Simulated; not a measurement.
# N₂ on a Nb(110) slab cut from the Im-3m phase: a line through an energy map

One line of a two-coordinate grid on N₂ on a Nb(110) slab cut from the Im-3m phase (12 atoms of substrate and one adsorbate in a 2 × 2 cell): distance N13-N14 is varied, at height of the N2 axis above the plane of Nb9 = 1.44 Å.

The COD entry's cell or inner coordinates are ideal or old and differ from later refinements, so a difference from it is no clean test against experiment.

Computed with an electronic-structure code (DFT PBE, scalar-relativistic, plane waves, PAW, unless a step's input says otherwise).

8 further runs of the same task are left out: 8 set aside as unsound or not needed.

## 1. The starting structure

It takes space group P2 (No. 3, monoclinic). The conventional cell has a = 5.735 Å, b = 22.536 Å, c = 5.735 Å, α = 90.00°, β = 109.47°, γ = 90.00°. Around Nb (site symmetry 1) lie 6 Nb at 2.81 to 2.87 Å. Nb (site symmetry 2) is surrounded by 8 Nb at 2.81 to 2.87 Å. Nb (site symmetry 1) has 1 N at 2.43 Å as nearest neighbours. Nb (site symmetry 1) has 1 N at 2.03 Å as nearest neighbours. Only part of the 9 independent sites is listed.

Structure file:

```xyz
14
Lattice="5.7350 0.0000 0.0000 -1.9117 5.4070 0.0000 0.0000 0.0000 22.5364" Properties=species:S:1:pos:R:3 pbc="T T T"
Nb    0.9558    1.3518    4.0000
Nb    0.0000    4.0553    4.0000
Nb    3.8233    1.3518    4.0000
Nb    2.8675    4.0553    4.0000
Nb    0.0000    0.0000    6.2683
Nb   -0.9558    2.7035    6.2683
Nb    2.8675    0.0000    6.2683
Nb    1.9117    2.7035    6.2683
Nb    0.9558    1.3518    8.5364
Nb    0.0000    4.0553    8.5364
Nb    3.8233    1.3518    8.5364
Nb    2.8675    4.0553    8.5364
N     4.2792    2.7035    9.9764
N     5.2792    2.7035    9.9764
```

This is the geometry of the first run shown, built on a cell relaxed beforehand with the same method.

## 2. What is varied

Atoms count from 1 in the order of the input.

N2 lies flat over one site of a rigid substrate while its bond length and height are varied.

First coordinate, distance N13-N14: 8 values from 1.000 to 3.000 Å. Second coordinate, height of the N2 axis above the plane of Nb9: 8 values from 0.80 to 3.60 Å.

Nothing else is relaxed. Points are written as (first, second).

## 3. Point (1.000 Å, 1.44 Å)

The cell repeats along c, and a dipole correction in the vacuum removes the field between the copies.

Input file input.yaml:

```yaml
crystal:
  lattice:
    - [5.7350211444, 0.0, 0.0]
    - [-1.9116737148, 5.4070297886, 0.0]
    - [0.0, 0.0, 22.5363559871]
  atoms:
    - { symbol: Nb, position: [0.25, 0.25, 0.177490984] }
    - { symbol: Nb, position: [0.25, 0.75, 0.177490984] }
    - { symbol: Nb, position: [0.75, 0.25, 0.177490984] }
    - { symbol: Nb, position: [0.75, 0.75, 0.177490984] }
    - { symbol: Nb, position: [0.0, 0.0, 0.2781402154] }
    - { symbol: Nb, position: [0.0, 0.5, 0.2781402154] }
    - { symbol: Nb, position: [0.5, 0.0, 0.2781402154] }
    - { symbol: Nb, position: [0.5, 0.5, 0.2781402154] }
    - { symbol: Nb, position: [0.25, 0.25, 0.378781556] }
    - { symbol: Nb, position: [0.25, 0.75, 0.378781556] }
    - { symbol: Nb, position: [0.75, 0.25, 0.378781556] }
    - { symbol: Nb, position: [0.75, 0.75, 0.378781556] }
    - { symbol: "N", position: [0.9128163633, 0.5, 0.4426783102] }
    - { symbol: "N", position: [1.0871836367, 0.5, 0.4426783102] }
basis:
  ecutwfc: 420
kpoints:
  mp_grid: { grid: [5, 5, 1] }
hamiltonian:
  xc: pbe
scf:
  occupations: { method: gaussian, width: 0.1 }
output:
  forces: true
  eigenvalues: true
efield:
  axis: 3
  dipole_correction: true
  ramp_width: 0.04
```

Run with:

```bash
$ dft run input.yaml --threads 4 --pin off --max-ram 12288MiB --backend cpu --events-out ev --progress --plain --runs-dir out
```

What it wrote (excerpt; [...] marks lines left out):

```text
Warning: RAYON_NUM_THREADS=4 ignored (pool sized by the plan → 4); use --threads N
[...]
Pseudopotentials: kind: paw
Pseudopotential: Nb, paw, valence charge 13, recommended cutoff 420 eV (normal), Nb.paw
Pseudopotential: N, paw, valence charge 5, recommended cutoff 420 eV (normal), N.paw
Functional definition: PBE
[...]
Crystal: 14 atoms, lattice volume = 698.840 Å³
Basis set: ecut = 420 eV, 13719 PW (Γ), exchange–correlation on 80×80×320 points (8 copies of the dense FFT grid, shifted against one another)
Bands: 100, of which v1, the nominal top of the filled ones, is band 83 counted from 1 (82 counted from 0)
Symmetry: 2 space group operations
Space group: P2 (ITA 3), of the structure as read, at distance tolerance 8.9e-5 Å
k-points: 13 of 25
[...]
SCF iter   1: F=—  HF=-55385.129627 eV  |F-HF|=—  |Δ(HF+E_count)|=         —  Δρ=7.77e-3  dr2=2.45e0  ethr=1.77e-3  p=0.001 e·Å  D=2.90e-4 V/Å  ΔV_dip=-0.01 eV  dr2_dipole=6.64e-1  V_vac-E_F(+/−)=4.57/4.58 eV  ⟨swp⟩=9.1  Hψ=6326  notcnv=0
[...]
SCF iter   9: F=-55384.990598 eV  HF=-55384.990598 eV  |F-HF|=4.01e-8  |Δ(HF+E_count)|=   2.06e-7  Δρ=1.10e-6  dr2=1.62e-8  ethr=6.02e-11  p=0.094 e·Å  D=2.43e-2 V/Å  ΔV_dip=-0.55 eV  dr2_dipole=3.32e-11  V_vac-E_F(+/−)=3.96/4.51 eV  ⟨swp⟩=17.8  Hψ=5916  notcnv=0
[...]
SCF converged after 9 iterations
Free energy (F): -55384.990598 eV
[...]
E sigma→0 (E₀):  -55384.947315 eV
Entropy (-TS):   -0.086565 eV (-6.183 meV/atom)
Fermi energy:    3.051067 eV
Dipole field:    D = 0.024280 V/Å  (p = 0.093771 e·Å, saw-weighted, corrected)
Work function:   Φ+ = 3.9644 eV   Φ− = 4.5115 eV
Levels:          The Fermi level and band energies are counted from a zero that moves with the ramp; work functions are not
[...]
--- Forces (eV/Å), atoms counted from 1 ---
  atom   1  Nb     0.01287041    -0.03866211     0.04454903
  atom   2  Nb     0.00984782    -0.02906234    -0.00251049
  atom   3  Nb    -0.00984782     0.02906234    -0.00251049
  atom   4  Nb    -0.01287041     0.03866211     0.04454903
  atom   5  Nb     0.00000000    -0.00000000     0.06043071
  atom   6  Nb     0.00000000    -0.00000000    -0.46590667
  atom   7  Nb     0.00000000    -0.00000000    -0.48873848
  atom   8  Nb     0.00000000    -0.00000000    -0.05641383
[...]
--- Band table (eV; the first three rows and the last of 13) ---
[...]
```

Wall time 25 s (4 threads of Arm Neoverse V1, shared host); peak memory 1.8 GiB.

From the log: work function 3.96 eV (top face), 4.51 eV (bottom face); dipole along +c 0.094 e·Å per cell.

## 4. Grid point (1.100 Å, 1.44 Å)

Edit input.yaml of step 3 so:

```diff
@@ -18,4 +18,4 @@
     - { symbol: Nb, position: [0.75, 0.75, 0.378781556] }
-    - { symbol: "N", position: [0.9128163633, 0.5, 0.4426783102] }
-    - { symbol: "N", position: [1.0871836367, 0.5, 0.4426783102] }
+    - { symbol: "N", position: [0.9040979996, 0.5, 0.4426783102] }
+    - { symbol: "N", position: [1.0959020004, 0.5, 0.4426783102] }
 basis:
```

Run with:

```bash
$ dft run input.yaml --threads 4 --pin off --max-ram 12288MiB --backend cpu --events-out ev --progress --plain --runs-dir out
```

What it wrote (excerpt; [...] marks lines left out):

```text
Warning: RAYON_NUM_THREADS=4 ignored (pool sized by the plan → 4); use --threads N
[...]
Pseudopotentials: kind: paw
Pseudopotential: Nb, paw, valence charge 13, recommended cutoff 420 eV (normal), Nb.paw
Pseudopotential: N, paw, valence charge 5, recommended cutoff 420 eV (normal), N.paw
Functional definition: PBE
[...]
Crystal: 14 atoms, lattice volume = 698.840 Å³
Basis set: ecut = 420 eV, 13719 PW (Γ), exchange–correlation on 80×80×320 points (8 copies of the dense FFT grid, shifted against one another)
Bands: 100, of which v1, the nominal top of the filled ones, is band 83 counted from 1 (82 counted from 0)
Symmetry: 2 space group operations
Space group: P2 (ITA 3), of the structure as read, at distance tolerance 8.9e-5 Å
k-points: 13 of 25
[...]
SCF converged after 9 iterations
Free energy (F): -55387.296235 eV
[...]
E sigma→0 (E₀):  -55387.253475 eV
Entropy (-TS):   -0.085521 eV (-6.109 meV/atom)
Fermi energy:    2.935158 eV
Dipole field:    D = 0.010090 V/Å  (p = 0.038968 e·Å, saw-weighted, corrected)
Work function:   Φ+ = 4.2818 eV   Φ− = 4.5092 eV
Levels:          The Fermi level and band energies are counted from a zero that moves with the ramp; work functions are not
[...]
--- Forces (eV/Å), atoms counted from 1 ---
  atom   1  Nb     0.00702269    -0.03586981     0.07130805
  atom   2  Nb     0.01423376    -0.03776561    -0.00069992
  atom   3  Nb    -0.01423376     0.03776561    -0.00069992
  atom   4  Nb    -0.00702269     0.03586981     0.07130805
  atom   5  Nb    -0.00000000     0.00000000     0.05418721
  atom   6  Nb     0.00000000    -0.00000000    -0.54277548
  atom   7  Nb    -0.00000000     0.00000000    -0.50195392
  atom   8  Nb    -0.00000000     0.00000000    -0.06916857
[...]
--- Band table (eV; the first three rows and the last of 13) ---
[...]
```

Run time: 24 s. Hardware: 4 threads of Arm Neoverse V1, shared host; peak memory 1.8 GiB.

Read from this run: work function 4.28 eV (top face), 4.51 eV (bottom face); dipole along +c 0.039 e·Å per cell.

## 5. Grid point (1.269 Å, 1.44 Å)

Edit input.yaml of step 4 so:

```diff
@@ -18,4 +18,4 @@
     - { symbol: Nb, position: [0.75, 0.75, 0.378781556] }
-    - { symbol: "N", position: [0.9040979996, 0.5, 0.4426783102] }
-    - { symbol: "N", position: [1.0959020004, 0.5, 0.4426783102] }
+    - { symbol: "N", position: [0.889363965, 0.5, 0.4426783102] }
+    - { symbol: "N", position: [1.110636035, 0.5, 0.4426783102] }
 basis:
```

Run with:

```bash
$ dft run input.yaml --threads 4 --pin off --max-ram 12288MiB --backend cpu --events-out ev --progress --plain --runs-dir out
```

What it wrote (excerpt; [...] marks lines left out):

```text
Warning: RAYON_NUM_THREADS=4 ignored (pool sized by the plan → 4); use --threads N
[...]
Pseudopotentials: kind: paw
Pseudopotential: Nb, paw, valence charge 13, recommended cutoff 420 eV (normal), Nb.paw
Pseudopotential: N, paw, valence charge 5, recommended cutoff 420 eV (normal), N.paw
Functional definition: PBE
[...]
Crystal: 14 atoms, lattice volume = 698.840 Å³
Basis set: ecut = 420 eV, 13719 PW (Γ), exchange–correlation on 80×80×320 points (8 copies of the dense FFT grid, shifted against one another)
Bands: 100, of which v1, the nominal top of the filled ones, is band 83 counted from 1 (82 counted from 0)
Symmetry: 2 space group operations
Space group: P2 (ITA 3), of the structure as read, at distance tolerance 8.9e-5 Å
k-points: 13 of 25
[...]
SCF converged after 8 iterations
Free energy (F): -55388.481607 eV
[...]
E sigma→0 (E₀):  -55388.439295 eV
Entropy (-TS):   -0.084624 eV (-6.045 meV/atom)
Fermi energy:    2.757472 eV
Dipole field:    D = -0.011854 V/Å  (p = -0.045779 e·Å, saw-weighted, corrected)
Work function:   Φ+ = 4.7702 eV   Φ− = 4.5031 eV
Levels:          The Fermi level and band energies are counted from a zero that moves with the ramp; work functions are not
[...]
--- Forces (eV/Å), atoms counted from 1 ---
  atom   1  Nb    -0.00497540    -0.03276730     0.10571530
  atom   2  Nb     0.02668034    -0.04910929     0.01397039
  atom   3  Nb    -0.02668034     0.04910929     0.01397039
  atom   4  Nb     0.00497540     0.03276730     0.10571530
  atom   5  Nb    -0.00000000     0.00000000     0.00199811
  atom   6  Nb    -0.00000000     0.00000000    -0.61059173
  atom   7  Nb    -0.00000000     0.00000000    -0.53108870
  atom   8  Nb     0.00000000    -0.00000000    -0.11380957
[...]
--- Band table (eV; the first three rows and the last of 13) ---
[...]
```

It took 24 s on 4 threads of Arm Neoverse V1, shared host; peak memory 1.8 GiB.

This gives work function 4.77 eV (top face), 4.50 eV (bottom face); dipole along +c -0.046 e·Å per cell.

## 6. Point (1.845 Å, 1.44 Å)

Edit input.yaml of step 5 so:

```diff
@@ -18,4 +18,4 @@
     - { symbol: Nb, position: [0.75, 0.75, 0.378781556] }
-    - { symbol: "N", position: [0.889363965, 0.5, 0.4426783102] }
-    - { symbol: "N", position: [1.110636035, 0.5, 0.4426783102] }
+    - { symbol: "N", position: [0.8391461903, 0.5, 0.4426783102] }
+    - { symbol: "N", position: [1.1608538097, 0.5, 0.4426783102] }
 basis:
```

Run with:

```bash
$ dft run input.yaml --threads 4 --pin off --max-ram 12288MiB --backend cpu --events-out ev --progress --plain --runs-dir out
```

What it wrote (excerpt; [...] marks lines left out):

```text
[...]
SCF converged after 8 iterations
Free energy (F): -55387.866895 eV
[...]
E sigma→0 (E₀):  -55387.823552 eV
Entropy (-TS):   -0.086686 eV (-6.192 meV/atom)
Fermi energy:    2.416797 eV
Dipole field:    D = -0.053829 V/Å  (p = -0.207890 e·Å, saw-weighted, corrected)
Work function:   Φ+ = 5.7002 eV   Φ− = 4.4871 eV
Levels:          The Fermi level and band energies are counted from a zero that moves with the ramp; work functions are not
[...]
--- Forces (eV/Å), atoms counted from 1 ---
  atom   1  Nb     0.02817673    -0.02301125     0.16394359
  atom   2  Nb     0.03485516    -0.05127989     0.06223962
  atom   3  Nb    -0.03485516     0.05127989     0.06223962
  atom   4  Nb    -0.02817673     0.02301125     0.16394359
  atom   5  Nb    -0.00000000     0.00000000    -0.33654025
  atom   6  Nb     0.00000000    -0.00000000    -0.54991497
  atom   7  Nb    -0.00000000     0.00000000    -0.69007238
  atom   8  Nb    -0.00000000     0.00000000    -0.30592868
[...]
--- Band table (eV; the first three rows and the last of 13) ---
[...]
```

Wall time 22 s (4 threads of Arm Neoverse V1, shared host); peak memory 1.8 GiB.

From the log: work function 5.70 eV (top face), 4.49 eV (bottom face); dipole along +c -0.208 e·Å per cell.

## 7. Grid point (2.199 Å, 1.44 Å)

Edit input.yaml of step 6 so:

```diff
@@ -18,4 +18,4 @@
     - { symbol: Nb, position: [0.75, 0.75, 0.378781556] }
-    - { symbol: "N", position: [0.8391461903, 0.5, 0.4426783102] }
-    - { symbol: "N", position: [1.1608538097, 0.5, 0.4426783102] }
+    - { symbol: "N", position: [0.8082831829, 0.5, 0.4426783102] }
+    - { symbol: "N", position: [1.1917168171, 0.5, 0.4426783102] }
 basis:
```

Run with:

```bash
$ dft run input.yaml --threads 4 --pin off --max-ram 12288MiB --backend cpu --events-out ev --progress --plain --runs-dir out
```

What it wrote (excerpt; [...] marks lines left out):

```text
Warning: RAYON_NUM_THREADS=4 ignored (pool sized by the plan → 4); use --threads N
[...]
Pseudopotentials: kind: paw
Pseudopotential: Nb, paw, valence charge 13, recommended cutoff 420 eV (normal), Nb.paw
Pseudopotential: N, paw, valence charge 5, recommended cutoff 420 eV (normal), N.paw
Functional definition: PBE
[...]
Crystal: 14 atoms, lattice volume = 698.840 Å³
Basis set: ecut = 420 eV, 13719 PW (Γ), exchange–correlation on 80×80×320 points (8 copies of the dense FFT grid, shifted against one another)
Bands: 100, of which v1, the nominal top of the filled ones, is band 83 counted from 1 (82 counted from 0)
Symmetry: 2 space group operations
Space group: P2 (ITA 3), of the structure as read, at distance tolerance 8.9e-5 Å
k-points: 13 of 25
[...]
SCF converged after 8 iterations
Free energy (F): -55387.983571 eV
[...]
E sigma→0 (E₀):  -55387.935515 eV
Entropy (-TS):   -0.096114 eV (-6.865 meV/atom)
Fermi energy:    2.292967 eV
Dipole field:    D = -0.067657 V/Å  (p = -0.261292 e·Å, saw-weighted, corrected)
Work function:   Φ+ = 6.0110 eV   Φ− = 4.4862 eV
Levels:          The Fermi level and band energies are counted from a zero that moves with the ramp; work functions are not
[...]
--- Forces (eV/Å), atoms counted from 1 ---
  atom   1  Nb     0.04122889     0.00210105     0.16376415
  atom   2  Nb     0.02463082    -0.03729179     0.09641362
  atom   3  Nb    -0.02463082     0.03729179     0.09641362
  atom   4  Nb    -0.04122889    -0.00210105     0.16376415
  atom   5  Nb    -0.00000000     0.00000000    -0.54271076
  atom   6  Nb     0.00000000    -0.00000000    -0.50810555
  atom   7  Nb     0.00000000    -0.00000000    -0.76570040
  atom   8  Nb    -0.00000000     0.00000000    -0.35357753
[...]
--- Band table (eV; the first three rows and the last of 13) ---
[...]
```

It took 23 s on 4 threads of Arm Neoverse V1, shared host; peak memory 1.8 GiB.

Read from this run: work function 6.01 eV (top face), 4.49 eV (bottom face); dipole along +c -0.261 e·Å per cell.

## 8. The run at (2.585 Å, 1.44 Å)

Edit input.yaml of step 7 so:

```diff
@@ -18,4 +18,4 @@
     - { symbol: Nb, position: [0.75, 0.75, 0.378781556] }
-    - { symbol: "N", position: [0.8082831829, 0.5, 0.4426783102] }
-    - { symbol: "N", position: [1.1917168171, 0.5, 0.4426783102] }
+    - { symbol: "N", position: [0.7746302991, 0.5, 0.4426783102] }
+    - { symbol: "N", position: [1.2253697009, 0.5, 0.4426783102] }
 basis:
```

Run with:

```bash
$ dft run input.yaml --threads 4 --pin off --max-ram 12288MiB --backend cpu --events-out ev --progress --plain --runs-dir out
```

What it wrote (excerpt; [...] marks lines left out):

```text
[...]
SCF converged after 9 iterations
Free energy (F): -55388.295496 eV
[...]
E sigma→0 (E₀):  -55388.246301 eV
Entropy (-TS):   -0.098389 eV (-7.028 meV/atom)
Fermi energy:    2.229134 eV
Dipole field:    D = -0.074692 V/Å  (p = -0.288461 e·Å, saw-weighted, corrected)
Work function:   Φ+ = 6.1680 eV   Φ− = 4.4847 eV
Levels:          The Fermi level and band energies are counted from a zero that moves with the ramp; work functions are not
[...]
--- Forces (eV/Å), atoms counted from 1 ---
  atom   1  Nb     0.02687201     0.02307414     0.14349348
  atom   2  Nb     0.01153300    -0.03707939     0.11631416
  atom   3  Nb    -0.01153300     0.03707939     0.11631416
  atom   4  Nb    -0.02687201    -0.02307414     0.14349348
  atom   5  Nb    -0.00000000     0.00000000    -0.66545661
  atom   6  Nb     0.00000000    -0.00000000    -0.45237105
  atom   7  Nb     0.00000000    -0.00000000    -0.75974560
  atom   8  Nb    -0.00000000     0.00000000    -0.38286602
[...]
--- Band table (eV; the first three rows and the last of 13) ---
[...]
```

Run time: 25 s. Hardware: 4 threads of Arm Neoverse V1, shared host; peak memory 1.8 GiB.

This gives work function 6.17 eV (top face), 4.48 eV (bottom face); dipole along +c -0.288 e·Å per cell.

[end of part 1 of 2]
